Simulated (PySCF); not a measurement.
**C₃H₉As: fields and orbitals**

Aim: take C₃H₉As and localise its valence orbitals, analyse its density (charges, bond critical points, surface potential), see where an electron leaves and enters and measure its response to a uniform field.

Program: PySCF 2.14.0. Level of theory: levels as typed in each script, gas phase, geometry from GFN2-xTB. These are calculated values, not measurements.

1 further run of the same task is left out (it didn't finish).

## (1) Starting geometry

SMILES `C[As](C)C`, 13 atoms, charge 0, spin multiplicity 1.

Bond lengths: C1–As2 1.975 Å, C1–H5 1.089 Å, C1–H6 1.089 Å, C1–H7 1.089 Å, As2–C3 1.975 Å, As2–C4 1.974 Å, C3–H8 1.089 Å, C3–H9 1.090 Å, C3–H10 1.089 Å, C4–H11 1.089 Å, C4–H12 1.089 Å, C4–H13 1.089 Å. Angles: As2–C1–H5 110.8°, As2–C1–H6 110.3°, As2–C1–H7 110.3°, H5–C1–H6 108.7°, H5–C1–H7 108.7°, H6–C1–H7 108.0°, C1–As2–C3 96.4°, C1–As2–C4 96.5°, C3–As2–C4 96.5°, As2–C3–H8 110.8°, As2–C3–H9 110.2°, As2–C3–H10 110.3°, H8–C3–H9 108.9°, H8–C3–H10 108.7°, H9–C3–H10 108.0°, As2–C4–H11 110.8°, As2–C4–H12 110.3°, As2–C4–H13 110.3° and more.

As a file:

```
C     0.6053   -1.5894    0.5226
As   -0.0005    0.0005   -0.4801
C     1.0752    1.3171    0.5242
C    -1.6786    0.2706    0.5248
H     0.5420   -1.4165    1.5959
H     1.6369   -1.8260    0.2683
H    -0.0105   -2.4521    0.2705
H     0.9604    1.1718    1.5973
H     0.7630    2.3304    0.2701
H     2.1289    1.2168    0.2700
H    -1.4958    0.2391    1.5978
H    -2.1184    1.2347    0.2725
H    -2.3996   -0.5047    0.2716
```

## (2) Localised orbitals (B3LYP/def2-svp)

File input.py:

```python
import numpy as np
from pyscf import gto, scf, dft, lo
from pyscf.data.elements import chemcore

def solve(mol, dm0=None, hcore=None):
    mf = (dft.UKS if mol.spin else dft.RKS)(mol, xc='b3lyp')
    mf.grids.level = 3
    mf = mf.density_fit(auxbasis='def2-universal-jkfit')
    mf.conv_tol, mf.max_cycle = 1e-8, 80
    if hcore is not None:
        mf.get_hcore = lambda *args: hcore
    mf.kernel(dm0)
    if not mf.converged:
        mf = mf.newton().run(mf.mo_coeff, mf.mo_occ, max_cycle=30)
    assert mf.converged, 'SCF not converged'
    return mf

mol = gto.M(atom='''
C      0.60526    -1.58941     0.52264
As    -0.00054     0.00051    -0.48012
C      1.07516     1.31710     0.52421
C     -1.67859     0.27056     0.52480
H      0.54197    -1.41648     1.59593
H      1.63693    -1.82597     0.26832
H     -0.01048    -2.45206     0.27045
H      0.96042     1.17179     1.59733
H      0.76295     2.33045     0.27014
H      2.12886     1.21679     0.26997
H     -1.49577     0.23911     1.59785
H     -2.11842     1.23474     0.27253
H     -2.39963    -0.50465     0.27158
''', basis='def2-svp', charge=0, spin=0, verbose=4)
mf = solve(mol)
occ_all = mf.mo_coeff[:, mf.mo_occ > 0]
occ = occ_all[:, chemcore(mol):]
loc = lo.ibo.ibo(mol, occ, iaos=lo.iao.iao(mol, occ_all))
fock, s = mf.get_fock(), mf.get_ovlp()
ortho = lo.orth_ao(mol, 'meta_lowdin')
ortho = lo.vec_lowdin(lo.iao.iao(mol, occ_all), s)
labels = lo.iao.reference_mol(mol).ao_labels(fmt=None)
vir = lo.vvo.livvo(mol, occ_all, mf.mo_coeff[:, mf.mo_occ == 0])
both = np.hstack([loc, vir])
p = (ortho.T @ s @ both) ** 2
pop = np.array([p[[l[0] == a for l in labels]].sum(0) for a in range(mol.natm)])
spd = np.array([[p[[l[0] == a and l[2][-1] == k for l in labels]].sum(0) for k in 'spd'] for a in range(mol.natm)])
eps = np.einsum('pi,pq,qi->i', both, fock, both)
for i in np.argsort(eps):
    top = np.argsort(-pop[:, i])[:3]
    print('%3d %s %9.4f Eh ' % (i + 1, 'occ' if i < loc.shape[1] else 'vir', eps[i]), '  '.join('%s%d %.3f' % (mol.atom_symbol(a), a + 1, pop[a, i]) for a in top))
np.savez('result.npz', c=both, nocc=loc.shape[1], pop=pop, spd=spd, eps=eps, e=mf.e_tot)
```

Started as:

```bash
$ OMP_NUM_THREADS=1 python input.py
```

## (4) Density, bond paths and surface potential (PBE/def2-svpd)

File input.py:

```python
import numpy as np
from pyscf import gto, scf, dft
from pyscf.scf import atom_ks, atom_hf
from scipy.linalg import block_diag

def solve(mol, dm0=None, hcore=None):
    mf = (dft.UKS if mol.spin else dft.RKS)(mol, xc='pbe')
    mf.grids.level = 3
    mf = mf.density_fit(auxbasis='def2-universal-jkfit')
    mf.conv_tol, mf.max_cycle = 1e-8, 80
    if hcore is not None:
        mf.get_hcore = lambda *args: hcore
    mf.kernel(dm0)
    if not mf.converged:
        mf = mf.newton().run(mf.mo_coeff, mf.mo_occ, max_cycle=30)
    assert mf.converged, 'SCF not converged'
    return mf

mol = gto.M(atom='''
C      0.60526    -1.58941     0.52264
As    -0.00054     0.00051    -0.48012
C      1.07516     1.31710     0.52421
C     -1.67859     0.27056     0.52480
H      0.54197    -1.41648     1.59593
H      1.63693    -1.82597     0.26832
H     -0.01048    -2.45206     0.27045
H      0.96042     1.17179     1.59733
H      0.76295     2.33045     0.27014
H      2.12886     1.21679     0.26997
H     -1.49577     0.23911     1.59785
H     -2.11842     1.23474     0.27253
H     -2.39963    -0.50465     0.27158
''', basis='def2-svpd', charge=0, spin=0, verbose=4)
mf = solve(mol)
mf.analyze()
# spherically averaged free atoms, for the promolecule
atm = atom_ks.get_atm_nrks(mol, xc='pbe')
pro = block_diag(*[(atm[a[0]][2] * atm[a[0]][3]) @ atm[a[0]][2].T for a in mol._atom])
np.savez('result.npz', e=mf.e_tot, c=mf.mo_coeff, occ=mf.mo_occ, eps=mf.mo_energy, pro=pro, dip=mf.dip_moment(verbose=0), s2=mf.spin_square()[0])
```

## (6) Removing and adding an electron (HF/def2-svpd)

input.py: that of step 4 with these lines changed.

```diff
@@ -6,4 +6,3 @@
 def solve(mol, dm0=None, hcore=None):
-    mf = (dft.UKS if mol.spin else dft.RKS)(mol, xc='pbe')
-    mf.grids.level = 3
+    mf = scf.UHF(mol) if mol.spin else scf.RHF(mol)
     mf = mf.density_fit(auxbasis='def2-universal-jkfit')
@@ -34,6 +33,15 @@
 mf = solve(mol)
-mf.analyze()
+out = dict(e0=mf.e_tot, dm0=mf.make_rdm1(), c=mf.mo_coeff, occ=mf.mo_occ, eps=mf.mo_energy)
+for name, dq, spin in [('cation', 1, 1), ('anion', -1, 1)]:
+    ion = mol.copy().set(charge=mol.charge + dq, spin=spin).build()
+    mi = solve(ion)
+    if spin and dq > 0 and mol.nao < 130:
+        c, _, stable, _ = mi.stability(return_status=True)
+        if not stable:
+            mi = solve(ion, mi.make_rdm1(c, mi.mo_occ))
+    print(name, 'vertical energy change / eV', (mi.e_tot - mf.e_tot) * 27.211386)
+    out.update({'e_' + name: mi.e_tot, 'dm_' + name: mi.make_rdm1(), 's2_' + name: mi.spin_square()[0], 'eps_' + name: mi.mo_energy, 'occ_' + name: mi.mo_occ})
 # spherically averaged free atoms, for the promolecule
-atm = atom_ks.get_atm_nrks(mol, xc='pbe')
+atm = scf.atom_hf.get_atm_nrhf(mol)
 pro = block_diag(*[(atm[a[0]][2] * atm[a[0]][3]) @ atm[a[0]][2].T for a in mol._atom])
-np.savez('result.npz', e=mf.e_tot, c=mf.mo_coeff, occ=mf.mo_occ, eps=mf.mo_energy, pro=pro, dip=mf.dip_moment(verbose=0), s2=mf.spin_square()[0])
+np.savez('result.npz', pro=pro, **out)
```

## (8) Response to an electric field (PBE0/def2-svpd)

File input.py:

```python
import numpy as np
from pyscf import gto, scf, dft
from pyscf.scf import atom_ks, atom_hf
from scipy.linalg import block_diag

def solve(mol, dm0=None, hcore=None):
    mf = (dft.UKS if mol.spin else dft.RKS)(mol, xc='pbe0')
    mf.grids.level = 3
    mf = mf.density_fit(auxbasis='def2-universal-jkfit')
    mf.conv_tol, mf.max_cycle = 1e-8, 80
    if hcore is not None:
        mf.get_hcore = lambda *args: hcore
    mf.kernel(dm0)
    if not mf.converged:
        mf = mf.newton().run(mf.mo_coeff, mf.mo_occ, max_cycle=30)
    assert mf.converged, 'SCF not converged'
    return mf

mol = gto.M(atom='''
C      0.60526    -1.58941     0.52264
As    -0.00054     0.00051    -0.48012
C      1.07516     1.31710     0.52421
C     -1.67859     0.27056     0.52480
H      0.54197    -1.41648     1.59593
H      1.63693    -1.82597     0.26832
H     -0.01048    -2.45206     0.27045
H      0.96042     1.17179     1.59733
H      0.76295     2.33045     0.27014
H      2.12886     1.21679     0.26997
H     -1.49577     0.23911     1.59785
H     -2.11842     1.23474     0.27253
H     -2.39963    -0.50465     0.27158
''', basis='def2-svpd', charge=0, spin=0, verbose=4)
field = np.array([-0.008, -0.0, -0.0])  # atomic units
mol.set_common_orig(mol.atom_charges() @ mol.atom_coords() / mol.atom_charges().sum())
mf = solve(mol)
out = dict(dm0=mf.make_rdm1(), d0=mf.dip_moment(unit='AU'), e0=mf.e_tot)
for name, sign in (('p', 1), ('m', -1)):
    h = mf.get_hcore() + sign * np.einsum('x,xij->ij', field, mol.intor('int1e_r'))
    mi = solve(mol, mf.make_rdm1(), h)
    out.update({'dm' + name: mi.make_rdm1(), 'd' + name: mi.dip_moment(unit='AU'), 'e' + name: mi.e_tot})
# spherically averaged free atoms, for the promolecule
atm = atom_ks.get_atm_nrks(mol, xc='pbe0')
pro = block_diag(*[(atm[a[0]][2] * atm[a[0]][3]) @ atm[a[0]][2].T for a in mol._atom])
np.savez('result.npz', pro=pro, **out)
```

(Steps that only read results are left out.)

What does the calculation give? Wanted: dipole moment; HOMO, LUMO; vertical ionisation energy; polarisability along the field.

**Answer**, as computed:

| quantity | value |
| --- | --- |
| localised occupied orbitals above −45 eV (B3LYP/def2-svp) | 18 |
| dipole moment (PBE/def2-svpd) | 1.00 D |
| HOMO, LUMO (PBE/def2-svpd) | -5.47, 0.09 eV |
| vertical ionisation energy (HF/def2-svpd) | 7.68 eV |
| polarisability along the field (PBE0/def2-svpd) | 74.8 bohr³ |

**Reading.** At PBE/def2-svpd: The highest Hirshfeld charge is on As2 (+0.18 e), the lowest on C1, C3 and C4 (−0.16 e). A measured dipole moment of C3H9As is 0.86 D (NIST CCCBDB Release 22 (SRD 101), experimental dipoles); the calculated 1.00 D misses it by +0.14 D. The geometry is from GFN2-xTB, and vibration is left out. The ionisation energy from two SCF runs, 7.68 eV, lies 1.3 eV below −ε(HOMO) = 8.94 eV of the same level, HF/def2-svpd: with Hartree–Fock the relaxation of the ion lowers it. All values hold at the given geometry, in the gas phase.

**Sources of the measured values.**

From NIST CCCBDB Release 22 (SRD 101), experimental dipoles, for the gas of C3H9As: dipole moment 0.86 D.

Time and hardware: 4 timed runs behind this (inputs of 13 atoms) needed 26 to 97 s of wall time each, on one thread of Arm Neoverse N1. The hosts were shared with other jobs, which can slow a run.
